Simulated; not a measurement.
# InPd: a line through a two-coordinate scan, part 2 of 2

How does the energy of InPd (Pm-3m, No. 221; 2 atoms in the cell) vary with amplitude of mode 4 (131 cm⁻¹), at amplitude of mode 5 (131 cm⁻¹) = −0.019 Å?

DFT PBE, scalar-relativistic, plane waves, PAW. Earlier steps stand in the parts before.

## Step 5: Point (−0.058 Å, −0.019 Å)

Contents of input.yaml:

```yaml
crystal:
  lattice:
    - [3.305263596, 0.0, 0.0]
    - [0.0, 3.305263596, 0.0]
    - [0.0, 0.0, 3.305263596]
  atoms:
    - { symbol: In, position: [-0.0161521247, -0.0053840416, 0.0] }
    - { symbol: Pd, position: [0.5174267493, 0.5058089164, 0.5] }
basis:
  ecutwfc: 420
kpoints:
  mp_grid: { grid: [14, 14, 14] }
hamiltonian:
  xc: pbe
scf:
  occupations: { method: gaussian, width: 0.15 }
output:
  forces: true
  stress: true
  eigenvalues: true
```

Run with:

```sh
> dft run input.yaml --threads 1 --pin off --max-ram 2048MiB --backend cpu --events-out ev --progress --plain --runs-dir out
```

What it wrote, shortened:

```text
Warning: RAYON_NUM_THREADS=1 ignored (pool sized by the plan → 1); use --threads N
[...]
Pseudopotentials: kind: paw
Pseudopotential: In, paw, valence charge 13, recommended cutoff 420 eV (normal), In.paw
Pseudopotential: Pd, paw, valence charge 18, recommended cutoff 420 eV (normal), Pd.paw
Functional definition: PBE
[...]
Crystal: 2 atoms, lattice volume = 36.109 Å³
Basis set: ecut = 420 eV, 739 PW (Γ), exchange–correlation on 48×48×48 points (8 copies of the dense FFT grid, shifted against one another)
Bands: 20, of which v1, the nominal top of the filled ones, is band 16 counted from 1 (15 counted from 0)
Symmetry: 2 space group operations
Space group: Pm (ITA 6), of the structure as read, at distance tolerance 3.3e-5 Å
k-points: 800 of 2744 (time reversal used)
[...]
SCF iter   1: F=—  HF=-12571.650493 eV  |F-HF|=—  |Δ(HF+E_count)|=         —  Δρ=1.67e-3  dr2=8.89e-4  ethr=1.77e-3  ⟨swp⟩=5.5  Hψ=70153  notcnv=0
[...]
SCF iter   6: F=-12571.650943 eV  HF=-12571.650943 eV  |F-HF|=5.32e-9  |Δ(HF+E_count)|=   4.25e-9  Δρ=4.28e-6  dr2=7.26e-9  ethr=1.05e-10  ⟨swp⟩=2.7  Hψ=59984  notcnv=0
[...]
SCF converged after 6 iterations
Free energy (F): -12571.650943 eV
[...]
E sigma→0 (E₀):  -12571.646600 eV
Entropy (-TS):   -0.008687 eV (-4.343 meV/atom)
Fermi energy:    16.136193 eV
[...]
--- Forces (eV/Å), atoms counted from 1 ---
  atom   1  In     0.39085417     0.13729742     0.00000000
  atom   2  Pd    -0.39097991    -0.13734752     0.00000000
[...]
--- Stress (GPa, compression-positive) ---
        0.313534       0.361967       0.000000
        0.361967       0.694438       0.000000
        0.000000       0.000000       0.745008
  P = ⅓ Tr σ = 0.5843 GPa (5.843 kbar)
--- Band table (eV; the first three rows and the last of 800) ---
  k-point 0: bands = ["-68.3473", "-34.0957", "-34.0956", "-34.0905", "1.2173", "1.2177", "1.5881", "1.5923", "1.5936", "6.2892", "12.4055", "12.4141", "13.8767", "13.8787", "13.8802", "20.2849", "20.2912", "20.3418", "25.0906", "26.4302"]
[...]
```

Run time: 22 s. Hardware: 1 thread of Intel Xeon 6975P-C (Granite Rapids), shared host; peak memory 0.86 GiB.

That is 24 meV from the zero.

## Step 6: Changing settings: n_extra_bands 2, scf.algorithm density_mixing

Changes to input.yaml since step 5:

```diff
@@ -16,5 +16,7 @@
   occupations: { method: gaussian, width: 0.15 }
+  n_extra_bands: 2
+  algorithm: density_mixing
 output:
   forces: true
+  eigenvalues: true
   stress: true
-  eigenvalues: true
```

Run with:

```sh
> dft run input.yaml --threads 1 --pin off --max-ram 2048MiB --backend cpu --events-out ev --progress --plain --runs-dir out
```

What it wrote, shortened:

```text
Warning: RAYON_NUM_THREADS=1 ignored (pool sized by the plan → 1); use --threads N
scf.n_extra_bands = 2 over 16 filled bands (N_el = 31.0): the run solves 18 bands
[...]
[... 4 set-up lines as earlier in the session ...]
[...]
Crystal: 2 atoms, lattice volume = 36.109 Å³
Basis set: ecut = 420 eV, 739 PW (Γ), exchange–correlation on 48×48×48 points (8 copies of the dense FFT grid, shifted against one another)
Bands: 18, of which v1, the nominal top of the filled ones, is band 16 counted from 1 (15 counted from 0)
[... 2 set-up lines as earlier in the session ...]
k-points: 800 of 2744 (time reversal used)
[...]
SCF iter   1: F=—  HF=-12571.650432 eV  |F-HF|=—  |Δ(HF+E_count)|=         —  Δρ=1.67e-3  dr2=8.79e-4  ethr=1.77e-3  ⟨swp⟩=5.4  Hψ=60514  notcnv=0
[...]
SCF iter   6: F=-12571.650943 eV  HF=-12571.650943 eV  |F-HF|=7.43e-9  |Δ(HF+E_count)|=   7.87e-9  Δρ=5.09e-6  dr2=9.82e-9  ethr=6.91e-11  ⟨swp⟩=2.3  Hψ=57007  notcnv=0
[...]
SCF converged after 6 iterations
Free energy (F): -12571.650943 eV
[...]
E sigma→0 (E₀):  -12571.646600 eV
Entropy (-TS):   -0.008687 eV (-4.343 meV/atom)
Fermi energy:    16.136199 eV
[...]
--- Forces (eV/Å), atoms counted from 1 ---
  atom   1  In     0.39084740     0.13729483     0.00000000
  atom   2  Pd    -0.39097905    -0.13734738     0.00000000
[...]
--- Stress (GPa, compression-positive) ---
        0.313561       0.361966       0.000000
        0.361966       0.694462       0.000000
        0.000000       0.000000       0.745032
  P = ⅓ Tr σ = 0.5844 GPa (5.844 kbar)
--- Band table (eV; the first three rows and the last of 800) ---
  k-point 0: bands = ["-68.3473", "-34.0956", "-34.0956", "-34.0904", "1.2173", "1.2177", "1.5882", "1.5923", "1.5936", "6.2892", "12.4055", "12.4141", "13.8767", "13.8787", "13.8802", "20.2849", "20.2912", "20.3418"]
[...]
```

Wall time 25 s (1 thread of Intel Xeon 6975P-C (Granite Rapids), shared host); peak memory 0.82 GiB.

| run | ending | energy change | pressure (GPa) | gap (eV) | force (eV/Å) | cycles | time |
| --- | --- | --- | --- | --- | --- | --- | --- |
| step 5 | converged | 0 | 0.6 | 0.00 | 0.41 | 6 | 22 s |
| variant | converged | 0.0 meV/atom | 0.6 | 0.00 | 0.41 | 6 | 25 s |

Energy and cycle count are those of the reference, so the change (band count and solver) left the result and the number of cycles as they were.

## Step 7: Point (−0.038 Å, −0.019 Å)

Changes to input.yaml since step 5:

```diff
@@ -6,4 +6,4 @@
   atoms:
-    - { symbol: In, position: [-0.0161521247, -0.0053840416, 0.0] }
-    - { symbol: Pd, position: [0.5174267493, 0.5058089164, 0.5] }
+    - { symbol: In, position: [-0.0107680832, -0.0053840416, 0.0] }
+    - { symbol: Pd, position: [0.5116178329, 0.5058089164, 0.5] }
 basis:
```

Run with:

```sh
> dft run input.yaml --threads 1 --pin off --max-ram 2048MiB --backend cpu --events-out ev --progress --plain --runs-dir out
```

What it wrote, shortened:

```text
Warning: RAYON_NUM_THREADS=1 ignored (pool sized by the plan → 1); use --threads N
[...]
[... 4 set-up lines as earlier in the session ...]
[...]
Crystal: 2 atoms, lattice volume = 36.109 Å³
Basis set: ecut = 420 eV, 739 PW (Γ), exchange–correlation on 48×48×48 points (8 copies of the dense FFT grid, shifted against one another)
Bands: 20, of which v1, the nominal top of the filled ones, is band 16 counted from 1 (15 counted from 0)
[... 2 set-up lines as earlier in the session ...]
k-points: 800 of 2744 (time reversal used)
[...]
SCF iter   1: F=—  HF=-12571.662539 eV  |F-HF|=—  |Δ(HF+E_count)|=         —  Δρ=1.64e-3  dr2=8.46e-4  ethr=1.77e-3  ⟨swp⟩=5.5  Hψ=70115  notcnv=0
[...]
SCF iter   6: F=-12571.662988 eV  HF=-12571.662988 eV  |F-HF|=4.22e-9  |Δ(HF+E_count)|=   4.78e-9  Δρ=3.74e-6  dr2=5.71e-9  ethr=7.23e-11  ⟨swp⟩=2.7  Hψ=59621  notcnv=0
[...]
SCF converged after 6 iterations
Free energy (F): -12571.662988 eV
[...]
E sigma→0 (E₀):  -12571.658647 eV
Entropy (-TS):   -0.008682 eV (-4.341 meV/atom)
Fermi energy:    16.135306 eV
[...]
--- Forces (eV/Å), atoms counted from 1 ---
  atom   1  In     0.26026506     0.13275881     0.00000000
  atom   2  Pd    -0.26037703    -0.13282064     0.00000000
[...]
--- Stress (GPa, compression-positive) ---
        0.186670       0.241495       0.000000
        0.241495       0.329321       0.000000
        0.000000       0.000000       0.378184
  P = ⅓ Tr σ = 0.2981 GPa (2.981 kbar)
--- Band table (eV; the first three rows and the last of 800) ---
  k-point 0: bands = ["-68.3448", "-34.0918", "-34.0917", "-34.0892", "1.2181", "1.2182", "1.5901", "1.5925", "1.5935", "6.2896", "12.4157", "12.4194", "13.8839", "13.8852", "13.8863", "20.2813", "20.2875", "20.3067", "25.1084", "26.4533"]
[...]
```

It took 21 s on 1 thread of Intel Xeon 6975P-C (Granite Rapids), shared host; peak memory 0.87 GiB.

That is 12 meV from the zero.

## Step 8: The run at (−0.019 Å, −0.019 Å)

Changes to input.yaml since step 7:

```diff
@@ -6,4 +6,4 @@
   atoms:
-    - { symbol: In, position: [-0.0107680832, -0.0053840416, 0.0] }
-    - { symbol: Pd, position: [0.5116178329, 0.5058089164, 0.5] }
+    - { symbol: In, position: [-0.0053840416, -0.0053840416, 0.0] }
+    - { symbol: Pd, position: [0.5058089164, 0.5058089164, 0.5] }
 basis:
```

Run with:

```sh
> dft run input.yaml --threads 1 --pin off --max-ram 2048MiB --backend cpu --events-out ev --progress --plain --runs-dir out
```

What it wrote, shortened:

```text
Warning: RAYON_NUM_THREADS=1 ignored (pool sized by the plan → 1); use --threads N
[...]
[... 4 set-up lines as earlier in the session ...]
[...]
Crystal: 2 atoms, lattice volume = 36.109 Å³
Basis set: ecut = 420 eV, 739 PW (Γ), exchange–correlation on 48×48×48 points (8 copies of the dense FFT grid, shifted against one another)
Bands: 20, of which v1, the nominal top of the filled ones, is band 16 counted from 1 (15 counted from 0)
Symmetry: 4 space group operations
Space group: Amm2 (ITA 38), of the structure as read, at distance tolerance 3.3e-5 Å
k-points: 456 of 2744 (time reversal used)
[...]
SCF iter   1: F=—  HF=-12571.669781 eV  |F-HF|=—  |Δ(HF+E_count)|=         —  Δρ=1.62e-3  dr2=8.27e-4  ethr=1.77e-3  ⟨swp⟩=5.5  Hψ=40260  notcnv=0
[...]
SCF iter   6: F=-12571.670208 eV  HF=-12571.670208 eV  |F-HF|=1.85e-9  |Δ(HF+E_count)|=   4.35e-9  Δρ=2.55e-6  dr2=2.75e-9  ethr=4.84e-11  ⟨swp⟩=2.7  Hψ=31542  notcnv=0
[...]
SCF converged after 6 iterations
Free energy (F): -12571.670208 eV
[...]
E sigma→0 (E₀):  -12571.665869 eV
Entropy (-TS):   -0.008678 eV (-4.339 meV/atom)
Fermi energy:    16.134750 eV
[...]
--- Forces (eV/Å), atoms counted from 1 ---
  atom   1  In     0.13003798     0.13003798     0.00000000
  atom   2  Pd    -0.13010308    -0.13010308     0.00000000
[...]
--- Stress (GPa, compression-positive) ---
        0.110053       0.120801       0.000000
        0.120801       0.110053       0.000000
        0.000000       0.000000       0.157890
  P = ⅓ Tr σ = 0.1260 GPa (1.260 kbar)
--- Band table (eV; the first three rows and the last of 456) ---
  k-point 0: bands = ["-68.3432", "-34.0895", "-34.0895", "-34.0885", "1.2185", "1.2185", "1.5916", "1.5927", "1.5932", "6.2897", "12.4217", "12.4227", "13.8885", "13.8891", "13.8897", "20.2791", "20.2847", "20.2862", "25.1189", "26.4667"]
[...]
```

Wall time 12 s (1 thread of Intel Xeon 6975P-C (Granite Rapids), shared host); peak memory 0.66 GiB.

On the map this point reads 4.8 meV.

## Step 9: The line in numbers

What follows sums up all 2 parts.

```
amplitude of mode 4 (131 cm⁻¹), largest displacement (Å)  step  energy (meV)  slope (meV per Å)  pressure (GPa)  largest force on an atom (eV/Å)
                                                  −0.096     3            63              −1260            1.50                             0.67
                                                  −0.077     4            41              −1006            0.98                             0.54
                                                  −0.058     5            24               −753            0.58                             0.41
                                                  −0.038     7            12               −502            0.30                             0.29
                                                  −0.019     8           4.8               −251            0.13                             0.18
                                                   0.000     –           2.4                  0            0.07                             0.13
                                                   0.019     –           4.8                251            0.13                             0.18
                                                   0.038     –            12                502            0.30                             0.29
                                                   0.058     –            24                753            0.58                             0.41
                                                   0.077     –            41               1006            0.98                             0.54
                                                   0.096     –            63               1260            1.50                             0.67
```

Energies count from the relaxed high-symmetry cell. Rows without a step come from runs not printed here or follow by symmetry. Slopes come from the forces (and the stress, where the cell changes), not from differences of energies.

| run | outcome |
| --- | --- |
| step 6, run with n_extra_bands 2, scf.algorithm density_mixing (against step 5) | 0.0 meV/atom |

In words: The lowest point of the line is at 0.000 Å, 2.4 meV from the zero. A fit to energies and slopes at the lowest point and its two neighbours puts the minimum at 0.0000 Å, with a curvature of about 13000 meV per Å². The highest point computed, at −0.096 Å, lies 60 meV above the lowest. This is one cut through a surface in two coordinates; the map's lowest point lies off it.
